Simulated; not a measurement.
# VSe2: from the listed structure to its properties, part 2 of 3

This session takes VSe2 and sets out to find the equilibrium cell and see whether it has a gap, which orbitals make up the states near it and how charge is shared.

DFT r2SCAN, scalar-relativistic, plane waves, PAW.

## 4. Second relaxation

input.yaml reads:

```yaml
crystal:
  lattice:
    - [3.4218391561, 0.0, 0.0]
    - [-1.710919578, 2.9633996368, 0.0]
    - [0.0, 0.0, 6.3686924682]
  atoms:
    - { symbol: V, position: [0.0, 0.0, 0.0], spin: 1.38 }
    - { symbol: Se, position: [0.3333333333, 0.6666666667, 0.2403808865], spin: -0.15 }
    - { symbol: Se, position: [0.6666666667, 0.3333333333, 0.7596191135], spin: -0.15 }
basis:
  ecutwfc: 500
kpoints:
  mp_grid: { grid: [12, 12, 8] }
hamiltonian:
  xc: r2scan
scf:
  occupations: { method: gaussian, width: 0.1 }
output:
  forces: true
  stress: true
  eigenvalues: true
  populations: true
  write_density: true
  write_potential: true
  elf: true
  volumetric_format: npy
magnetization:
  spin_polarized: true
relax:
  adjacent_minimum: "off"
  f_tol: 0.005
  max_steps: 80
  cell: { stress_tol: 0.05 }
```

Command:

```
dft run input.yaml --threads 1 --pin off --max-ram 2560MiB --backend cpu --events-out ev --progress --plain --runs-dir out
```

Output:

```text
Warning: RAYON_NUM_THREADS=1 ignored (pool sized by the plan → 1); use --threads N
Engine: dft, aarch64-unknown-linux-gnu
Pseudopotentials: kind: paw
Pseudopotential: V, paw, valence charge 13, recommended cutoff 500 eV (meta_gga), V.paw
Pseudopotential: Se, paw, valence charge 16, recommended cutoff 500 eV (meta_gga), Se.paw
Functional definition: r2SCAN
  parameter k0 = 0.174
  parameter k1 = 0.065
  parameter a1 = 4.9479
  exchange = r2scan_x(k0 = k0, k1 = k1, a1 = a1)
  correlation = r2scan_c
Crystal: 3 atoms, lattice volume = 64.580 Å³
Basis set: ecut = 500 eV, 1643 PW (Γ), exchange–correlation on 100×100×192 points (64 copies of the dense FFT grid, shifted against one another)
Bands: 29, of which v1, the nominal top of the filled ones, is band 23 counted from 1 (22 counted from 0)
Symmetry: 12 space group operations
Space group: P-3m1 (ITA 164), of the structure as read, at distance tolerance 4.0e-5 Å
Magnetic group: BNS 164.85 (UNI 1315), of the structure as read, at distance tolerance 4.0e-5 Å
k-points: 131 of 1152
Non-local potential: V, projectors of the file, l = 0: 3, l = 1: 2, l = 2: 3, l = 3: 1
Non-local potential: Se, projectors of the file, l = 0: 2, l = 1: 2, l = 2: 3, l = 3: 1
PAW form: soft (Blöchl's): semilocal exchange-correlation on the pseudo side does not see the compensation charge
PAW frozen core: V, regenerated for the run's functional (the file was generated under x = pbe(κ = 0.804, μ = 0.2195149727645171), c = pbe(β = 0.06672455060314922))
PAW frozen core: Se, regenerated for the run's functional (the file was generated under x = pbe(κ = 0.804, μ = 0.2195149727645171), c = pbe(β = 0.06672455060314922))
PAW one-centre angular grid: V, 590 points (default); XC on 160 Gauss nodes
PAW one-centre angular grid: Se, 590 points (default); XC on 160 Gauss nodes
Initial density: superposition of atomic densities (chi_scale 0.1, normalization cell, long waves kept (reshape's long-wave potential 0.08 eV rms))
Starting moments: Σ|m| = 1.68 μB on 3 of 3 sites
Initial wavefunctions: pseudopotential atomic-orbital guess
Functional: x = r2scan, c = r2scan; τ floored in thin density (d = 2e-4 eV/Å³)
SCF iter   1: F=—  HF=-13875.309957 eV  |F-HF|=—  |Δ(HF+E_count)|=         —  Δρ=2.45e-2 (↑2.45e-2 ↓2.40e-2)  dr2=5.20e0  dr2_τ=1.60e-2  dr2_m=2.62e-2  M=1.082 μB ∫|m|=1.614 μB  β_m=1.00  ethr=3.10e-3  ⟨swp⟩=5.8  Hψ=28703  notcnv=0
Mixer restart at iter 1: flushing history
preconditioner: auto → Kerker (q_TF=auto, 2.569 Å⁻¹)  [metal: Δε(μ)=0.004 eV  Ē_g=9.029 eV  σ=0.100 eV  W_gap=0.02  n_scr=22 (ndim 8)  ℏωp=19.1 eV  f_vac=0.049  D(μ)=1.37/eV (n_scr^D=2)]
spin=Collinear: Kerker preconditioning applied to the charge; magnetization (m = ρ↑ − ρ↓) channel mixes plain (no charge-response kernel on spin).
SCF iter   2: F=—  HF=-13875.713435 eV  |F-HF|=—  |Δ(HF+E_count)|=   4.03e-1  Δρ=1.91e-2 (↑1.91e-2 ↓1.84e-2)  dr2=3.63e0  dr2_τ=1.21e-3  dr2_m=3.78e-3  M=1.112 μB ∫|m|=1.703 μB  β_m=1.00  ethr=3.10e-3  ⟨swp⟩=2.0  Hψ=10944  notcnv=0  defer=383  κ⁻¹=1.0e0(r=1)
SCF iter   3: F=—  HF=-13875.363312 eV  |F-HF|=—  |Δ(HF+E_count)|=   3.50e-1  Δρ=1.30e-2 (↑1.30e-2 ↓9.54e-3)  dr2=4.06e-1  dr2_τ=3.44e-3  dr2_m=2.74e-2  M=1.113 μB ∫|m|=1.910 μB  β_m=1.00  ethr=3.10e-3  ⟨swp⟩=3.4  Hψ=13944  notcnv=0  defer=383  κ⁻¹=7.5e-3(r=2)
SCF iter   4: F=—  HF=-13875.492643 eV  |F-HF|=—  |Δ(HF+E_count)|=   1.29e-1  Δρ=8.68e-3 (↑7.92e-3 ↓8.68e-3)  dr2=2.36e-1  dr2_τ=2.23e-3  dr2_m=1.01e-3  M=1.102 μB ∫|m|=1.884 μB  β_m=1.00  ethr=9.03e-4  ⟨swp⟩=2.2  Hψ=11808  notcnv=0  defer=372  κ⁻¹=6.8e-3(r=3)
SCF iter   5: F=—  HF=-13875.778654 eV  |F-HF|=—  |Δ(HF+E_count)|=         —  Δρ=4.97e-3 (↑4.93e-3 ↓4.97e-3)  dr2=1.11e-1  dr2_τ=2.98e-4  dr2_m=9.85e-4  M=1.077 μB ∫|m|=1.834 μB  β_m=1.00  ethr=5.25e-4  ⟨swp⟩=2.0  Hψ=11946  notcnv=0  defer=372
Mixer restart at iter 5: flushing history
SCF iter   6: F=—  HF=-13875.812095 eV  |F-HF|=—  |Δ(HF+E_count)|=   3.34e-2  Δρ=4.07e-3 (↑4.00e-3 ↓4.07e-3)  dr2=8.14e-2  dr2_τ=1.66e-4  dr2_m=8.13e-5  M=1.076 μB ∫|m|=1.835 μB  β_m=1.00  ethr=2.47e-4  ⟨swp⟩=2.0  Hψ=9240  notcnv=0  defer=364  κ⁻¹=1.0e0(r=1)
SCF iter   7: F=—  HF=-13875.827917 eV  |F-HF|=—  |Δ(HF+E_count)|=   1.58e-2  Δρ=1.97e-3 (↑1.95e-3 ↓1.97e-3)  dr2=8.18e-3  dr2_τ=1.20e-4  dr2_m=5.67e-4  M=1.070 μB ∫|m|=1.837 μB  β_m=1.00  ethr=1.81e-4  ⟨swp⟩=2.0  Hψ=13839  notcnv=0  defer=364  κ⁻¹=6.5e-3(r=2)
SCF iter   8: F=—  HF=-13875.826994 eV  |F-HF|=—  |Δ(HF+E_count)|=   9.22e-4  Δρ=1.93e-3 (↑1.93e-3 ↓1.40e-3)  dr2=5.56e-3  dr2_τ=1.05e-4  dr2_m=1.02e-4  M=1.075 μB ∫|m|=1.847 μB  β_m=1.00  ethr=1.82e-5  ⟨swp⟩=2.0  Hψ=13706  notcnv=0  defer=360  κ⁻¹=1.4e-3(r=3)
[... 14 lines left out ...]
SCF 1 converged in 22 iterations: F = -13875.840159 eV  dr2 = 1.28e-8
relax step   1: F+E_penalty+E_count = -13875.84015922 eV  Δ(F+E_penalty+E_count) = +0.000e0 eV  max|allowed force component| = 1.528e-3 eV/Å  Δτ_max = 0.0000 Å  P = +0.020 GPa  Ω = 64.580 Å³  (22 SCF iters, dr2 threshold 1.00e-7 eV, accepted)
Initial density: handed on by an earlier stage of this run
Starting moments: Σ|m| = 1.68 μB on 3 of 3 sites; this step starts from the density that it was given
Initial wavefunctions: pseudopotential atomic-orbital guess (no wavefunctions were taken with the density)
[... 2 lines left out ...]
preconditioner: auto → none  [metal: Δε(μ)=0.006 eV  Ē_g=9.034 eV  σ=0.100 eV  W_gap=0.04  n_scr=2 (ndim 8)  ℏωp=19.1 eV  f_vac=0.093  D(μ)=1.55/eV (n_scr^D=4)]
[... 1 line left out ...]
SCF iter   3: F=—  HF=-13875.840159 eV  |F-HF|=—  |Δ(HF+E_count)|=   8.08e-9  Δρ=3.46e-6 (↑2.22e-6 ↓3.46e-6)  dr2=2.92e-8  dr2_τ=3.87e-9  dr2_m=1.02e-9  M=1.084 μB ∫|m|=1.861 μB  β_m=1.00  ethr=2.00e-10  ⟨swp⟩=1.9  Hψ=8165  notcnv=0  κ⁻¹=6.5e-3(r=2)
SCF iter   4: F=—  HF=-13875.840159 eV  |F-HF|=—  |Δ(HF+E_count)|=   3.64e-8  Δρ=1.88e-6 (↑1.50e-6 ↓1.88e-6)  dr2=6.43e-9  dr2_τ=7.33e-10  dr2_m=2.07e-10  M=1.084 μB ∫|m|=1.861 μB  β_m=1.00  ethr=6.49e-11  ⟨swp⟩=2.3  Hψ=10024  notcnv=0  κ⁻¹=4.8e-4(r=3)
SCF iter   5: F=—  HF=-13875.840159 eV  |F-HF|=—  |Δ(HF+E_count)|=   4.30e-8  Δρ=9.32e-7 (↑9.10e-7 ↓9.32e-7)  dr2=1.54e-9  dr2_τ=1.52e-10  dr2_m=7.50e-12  M=1.084 μB ∫|m|=1.861 μB  β_m=1.00  ethr=1.43e-11  ⟨swp⟩=2.7  Hψ=13465  notcnv=0  κ⁻¹=6.2e-5(r=4)
SCF iter   6: F=—  HF=-13875.840159 eV  |F-HF|=—  |Δ(HF+E_count)|=   1.83e-8  Δρ=6.76e-7 (↑6.76e-7 ↓6.11e-7)  dr2=5.33e-10  dr2_τ=5.59e-11  dr2_m=6.34e-12  M=1.084 μB ∫|m|=1.861 μB  β_m=1.00  ethr=3.42e-12  ⟨swp⟩=1.6  Hψ=9885  notcnv=0  κ⁻¹=4.3e-5(r=5)
SCF iter   7: F=—  HF=-13875.840159 eV  |F-HF|=—  |Δ(HF+E_count)|=   1.45e-8  Δρ=4.26e-7 (↑4.26e-7 ↓3.02e-7)  dr2=1.14e-10  dr2_τ=7.52e-12  dr2_m=4.29e-12  M=1.084 μB ∫|m|=1.861 μB  β_m=1.00  ethr=1.18e-12  ⟨swp⟩=2.0  Hψ=13413  notcnv=0  κ⁻¹=8.5e-6(r=6)
SCF iter   8: F=—  HF=-13875.840159 eV  |F-HF|=—  |Δ(HF+E_count)|=   2.60e-9  Δρ=2.81e-7 (↑2.81e-7 ↓1.73e-7)  dr2=5.39e-11  dr2_τ=4.09e-12  dr2_m=2.58e-12  M=1.084 μB ∫|m|=1.861 μB  β_m=1.00  ethr=1.00e-12  ⟨swp⟩=2.0  Hψ=13305  notcnv=0  κ⁻¹=2.4e-6(r=7)
SCF iter   9: F=—  HF=-13875.840159 eV  |F-HF|=—  |Δ(HF+E_count)|=  2.24e-10  Δρ=2.09e-7 (↑2.09e-7 ↓1.44e-7)  dr2=4.63e-11  dr2_τ=5.00e-12  dr2_m=3.04e-12  M=1.084 μB ∫|m|=1.861 μB  β_m=1.00  ethr=1.00e-12  ⟨swp⟩=2.0  Hψ=10449  notcnv=0  κ⁻¹=5.3e-7(r=8)
SCF iter  10: F=—  HF=-13875.840159 eV  |F-HF|=—  |Δ(HF+E_count)|=  1.40e-10  Δρ=1.56e-7 (↑1.56e-7 ↓1.47e-7)  dr2=3.56e-11  dr2_τ=4.38e-12  dr2_m=2.87e-12  M=1.084 μB ∫|m|=1.861 μB  β_m=1.00  ethr=1.00e-12  ⟨swp⟩=1.0  Hψ=7598  notcnv=0  κ⁻¹=3.4e-6(r=8)
SCF iter  11: F=—  HF=-13875.840159 eV  |F-HF|=—  |Δ(HF+E_count)|=  5.93e-10  Δρ=7.56e-8 (↑7.56e-8 ↓5.22e-8)  dr2=1.66e-12  dr2_τ=8.50e-14  dr2_m=1.24e-12  M=1.084 μB ∫|m|=1.861 μB  β_m=1.00  ethr=1.00e-12  ⟨swp⟩=1.0  Hψ=7598  notcnv=0  κ⁻¹=5.0e-6(r=8)
SCF iter  12: F=-13875.840159 eV  HF=-13875.840159 eV  |F-HF|=3.64e-12  |Δ(HF+E_count)|=  1.46e-11  Δρ=8.27e-8 (↑6.26e-8 ↓8.27e-8)  dr2=1.08e-12  dr2_τ=1.27e-13  dr2_m=3.04e-12  M=1.084 μB ∫|m|=1.861 μB  ethr=1.00e-12  ⟨swp⟩=4.0  Hψ=31306  notcnv=0
SCF 2 converged in 12 iterations: F = -13875.840159 eV  dr2 = 1.08e-12
relax step   2: F+E_penalty+E_count = -13875.84015923 eV  Δ(F+E_penalty+E_count) = -9.444e-9 eV  max|allowed force component| = 1.493e-3 eV/Å  Δτ_max = 0.0000 Å  P = +0.021 GPa  Ω = 64.580 Å³  stress off target by 3.38e-2 GPa  SCF on the basis re-selected at this cell (its energy is not comparable with the rows above)  (12 SCF iters)
basis re-selected at this cell: Δ(F+E_penalty+E_count) = -9.444e-9 eV, ΔP = +0.000 GPa vs the last step (what re-selecting the basis moved, of the pressure what is left beyond the Pulay correction that the steps carried, after the strain that the cell walked since its last selection, with what the two solves' SCF thresholds leave and, on support functions, any second-order correction that the steps lacked; it is no measure of the basis error at this ecutwfc). This SCF's stress stands 3.38e-2 GPa from its target on what of the cell is left free (relax.cell.stress_tol is 5.00e-2 GPa) and its largest allowed force component is 1.49e-3 eV/Å (relax.f_tol is 5.00e-3 eV/Å): within both
SCF converged after 12 iterations
Stability not checked: this state was not tested for a lower state beside it, because the mixer in use, unlike msr1, does not test its closes by its own steps (another_mixer; see scf.mixing.algorithm and scf.lower_state_search)
Magnetization: 1.0838 μB (23.0419 up, 21.9581 down)
Absolute magnetization: 1.8441 μB (∫|ρ↑−ρ↓|, with the PAW one-centre terms)
Spin contamination: 0.1540 ħ² per cell (⟨S²⟩ above its minimum at these occupations)
Per-site moments (μB) at R_I (Å): [(1.2574334697293783, 1.0309765402231534), (-0.13582721384873325, 1.0309765402231534), (-0.13582721384873336, 1.0309765402231539)]
Free energy (F): -13875.840159 eV
Harris-Foulkes:  -13875.840159 eV  (|F-HF|=3.64e-12)
Internal energy: -13875.832414 eV  (E = F + TS)
E sigma→0 (E₀):  -13875.836287 eV
Entropy (-TS):   -0.007745 eV (-2.582 meV/atom)
Fermi energy:    9.410613 eV
--- Per-component energies (eV) ---
  E_band       = -1009.025871
  E_kinetic    = 572.680042
  E_local      = -6464.485480  (includes V_loc(G=0)·N_el)
  E_nonlocal   = -1235.639708
  E_hartree    = 3141.166391
  E_xc         = -323.327233
  E_vxc        = -395.641904  (∫ρ·V_xc dr)
  E_paw        = -4971.475608  (= ΣΔE_a)
  E_vpaw       = 209.137972  (= ΣTr[D̂ρ^β])
  E_aug_tail   = -0.000244  (compensation charges beyond the density's cutoff)
  E_vtau       = 22.590683  (kinetic-family band-sum trace: ∫τ·v_τ [+ j·A + Jᵃ·Aᵃ] dr)
  E_ewald      = -4590.955251
  E_core_change = -3.795321  (= ΣΔE_core)
  E_smearing   = -0.007745  (= −TS)
  E_closure    = 0.000000  (closes the sum)
  Σ components = -13875.840159   (vs F -13875.840159, Δ=0.00e0)
--- Forces (eV/Å), atoms counted from 1 ---
  atom   1  V      0.00000000     0.00000000     0.00000000
  atom   2  Se    -0.00000000    -0.00000000    -0.00149283
  atom   3  Se     0.00000000     0.00000000     0.00149283
  max |Σ_I F_I| component: 1.16e-18 eV/Å
--- Stress (GPa, compression-positive) ---
        0.014046       0.000000       0.000000
        0.000000       0.014046      -0.000000
        0.000000      -0.000000       0.033779
  P = ⅓ Tr σ = 0.0206 GPa (0.206 kbar)
--- Band table (eV; the first three rows and the last of 262) ---
  k-point 0 ↑: bands = ["-58.6959", "-38.9364", "-38.9364", "-38.9357", "-38.9357", "-38.9066", "-38.9066", "-38.9063", "-38.9063", "-38.8926", "-38.8920", "-31.3863", "-31.3863", "-31.3839", "-5.3877", "-4.0431", "3.6410", "6.7058", "6.7058", "8.4692", "8.4692", "8.8563", "8.8731", "10.1686", "10.1686", "12.6377", "12.6377", "15.8349", "16.1402"]
  k-point 1 ↑: bands = ["-58.6959", "-38.9364", "-38.9364", "-38.9357", "-38.9357", "-38.9065", "-38.9065", "-38.9063", "-38.9063", "-38.8925", "-38.8920", "-31.3863", "-31.3863", "-31.3839", "-5.3638", "-4.0841", "3.7572", "6.7082", "6.7082", "8.3491", "8.4687", "8.4687", "9.1751", "10.1532", "10.1532", "12.6604", "12.6604", "16.0470", "16.2213"]
  k-point 2 ↑: bands = ["-58.6959", "-38.9364", "-38.9364", "-38.9357", "-38.9357", "-38.9065", "-38.9065", "-38.9063", "-38.9063", "-38.8925", "-38.8921", "-31.3863", "-31.3863", "-31.3839", "-5.2998", "-4.1887", "4.0762", "6.7140", "6.7140", "7.6800", "8.4675", "8.4675", "9.3305", "10.1168", "10.1168", "12.7146", "12.7146", "16.2055", "16.8124"]
  k-point 130 ↓: bands = ["-56.9449", "-38.9739", "-38.9732", "-38.9732", "-38.9730", "-38.9334", "-38.9334", "-38.9331", "-38.9326", "-38.9116", "-38.9116", "-29.7034", "-29.7034", "-29.5789", "-3.5202", "-3.5202", "4.8051", "4.8051", "4.9994", "5.9155", "6.9156", "6.9156", "11.1745", "11.2882", "11.2882", "12.6698", "12.6698", "16.9084", "16.9084"]
--- Relaxed structure (1 steps of the walk, 1 accepted, 1 SCFs on fresh bases) ---
  F+E_penalty+E_count = -13875.84015923 eV   max|allowed force component| = 1.493e-3 eV/Å   (the final SCF, on the basis selected at the relaxed cell)
  cell:  # Å, volume = 64.5803 Å³
    - [3.4218391560729193, -2.886745061589434e-11, 0.0]
    - [-1.7109195780114597, 2.9633996368378863, 0.0]
    - [0.0, 0.0, 6.3686924682]
  atoms:
    - { symbol: V, position: [0.0, 0.0, 0.0] }
    - { symbol: Se, position: [0.33333333333333326, 0.6666666666666665, 0.24038088649999997] }
    - { symbol: Se, position: [0.6666666666666665, 0.33333333333333326, 0.7596191134999999] }
--- Löwdin populations: 3 sites ---
  site symbol       q [e]    m [muB]
     0      V     12.2469     1.5283
     1     Se     16.2924    -0.2289
     2     Se     16.2924    -0.2289
  spilling = 0.003741 (of n_electrons = 45.000000)
```

Wall time 3.9 min (1 thread of Arm Neoverse V1, shared host); peak memory 0.84 GiB.

Relaxation path:

| step | energy from step 1 (eV/cell) | largest force component (eV/Å) | pressure (GPa) | volume (Å³) |
| --- | --- | --- | --- | --- |
| 1 | 0.0000 | 0.0015 | 0.02 | 64.58 |
| 2 | 0.0000 | 0.0015 | 0.02 | 64.58 |

Step 1 is the start. Step 2 repeats the geometry before it on a plane-wave basis chosen anew for that cell, so its energy need not be comparable with the rows above.

|  | before | after | change |
| --- | --- | --- | --- |
| a (Å) | 3.422 | 3.422 | 0.0 % |
| b (Å) | 3.422 | 3.422 | 0.0 % |
| c (Å) | 6.369 | 6.369 | 0.0 % |
| volume (Å³/atom) | 21.53 | 21.53 | 0.0 % |
| shortest distance (Å) | 2.499 | 2.499 | 0.0 % |
| space group (0.01 Å) | P-3m1 | P-3m1 | same |

Forces and stress were held to the start's 12 operations: a distortion of lower symmetry was not tested.

By site:

| atom | moment in the atom's sphere (μB) | Löwdin electrons |
| --- | --- | --- |
| V1 | 1.26 | 12.25 |
| Se2 | -0.14 | 16.29 |
| Se3 | -0.14 | 16.29 |

The Löwdin counts miss 0.17 of the 45 electrons, which the atomic orbitals do not span, so they are no charges.

Density in a lattice plane of the grid's cell (edges 3.42 and 6.37 Å, at 0.000 of the third edge), which holds V.

Values in e/Å³, 12 rows by 6 columns:
```
 5.24  1.32  0.25  0.24  0.25  1.32
 0.27  0.26  0.35  0.43  0.35  0.26
 0.10  0.16  0.36  0.52  0.35  0.16
 0.05  0.08  0.20  0.30  0.20  0.08
 0.02  0.03  0.07  0.10  0.07  0.03
 0.01  0.02  0.03  0.04  0.03  0.02
 0.02  0.03  0.07  0.10  0.07  0.03
 0.05  0.08  0.20  0.30  0.20  0.08
 0.10  0.16  0.35  0.52  0.36  0.16
 0.27  0.26  0.35  0.43  0.35  0.26
 5.24  1.32  0.25  0.24  0.25  1.32
16.70  4.14  0.21  0.16  0.21  4.14
```
Columns run along the first of these edges and rows up along the second, over one cell in 6 and 12 even steps from the bottom left corner. Atoms in the plane (fractional): V at (0.00, 0.00).

ELF in the same plane.

Ten even steps from ' ' (0.01) to '@' (0.74):
```
@@@@##::..==++==..::##@@
##**--::++##%%##++::--**
....::++%%@@@@@@%%++::..
....==##@@@@@@@@@@##==..
..::==##@@@@@@@@@@##==::
  ..--**@@@@@@@@@@**--..
    ::++%%@@@@@@%%++::  
      ::++######++::    
        ..::::::..      
                        
        ..::::::..      
      ::++######++::    
    ::++%%@@@@@@%%++::  
  ..--**@@@@@@@@@@**--..
..::==##@@@@@@@@@@##==::
....==##@@@@@@@@@@##==..
....::++%%@@@@@@%%++::..
##**--::++##%%##++::--**
@@@@##::..==++==..::##@@
%%@@@@--..::--::..--@@@@
```
Columns run along the first of these edges and rows up along the second, over one cell in 12 and 20 even steps from the bottom left corner. Atoms in the plane (fractional): V at (0.00, 0.00).

Both are smooth fields of the valence electrons: close to the nuclei they are not physical.

Spin density (up less down) in a lattice plane of the grid's cell (edges 3.42 and 6.37 Å, at 0.000 of the third edge), which holds V.

Ten even steps from ' ' (-0.03 e/Å³) to '@' (1.79 e/Å³):
```
**==..              ..==
::..                  ..
                        
                        
                        
                        
                        
                        
                        
                        
                        
                        
                        
                        
                        
                        
                        
::..                  ..
**==..              ..==
@@**::              ::**
```
Columns run along the first of these edges and rows up along the second, over one cell in 12 and 20 even steps from the bottom left corner. Atoms in the plane (fractional): V at (0.00, 0.00).

Maxima of ELF outside the ion cores: 0.88 beside Se, off the lines to its neighbours, 0.9 Å from Se; 0.80 on the Se–V line, 0.9 Å from Se.

(Continued in part 3 of 3.)
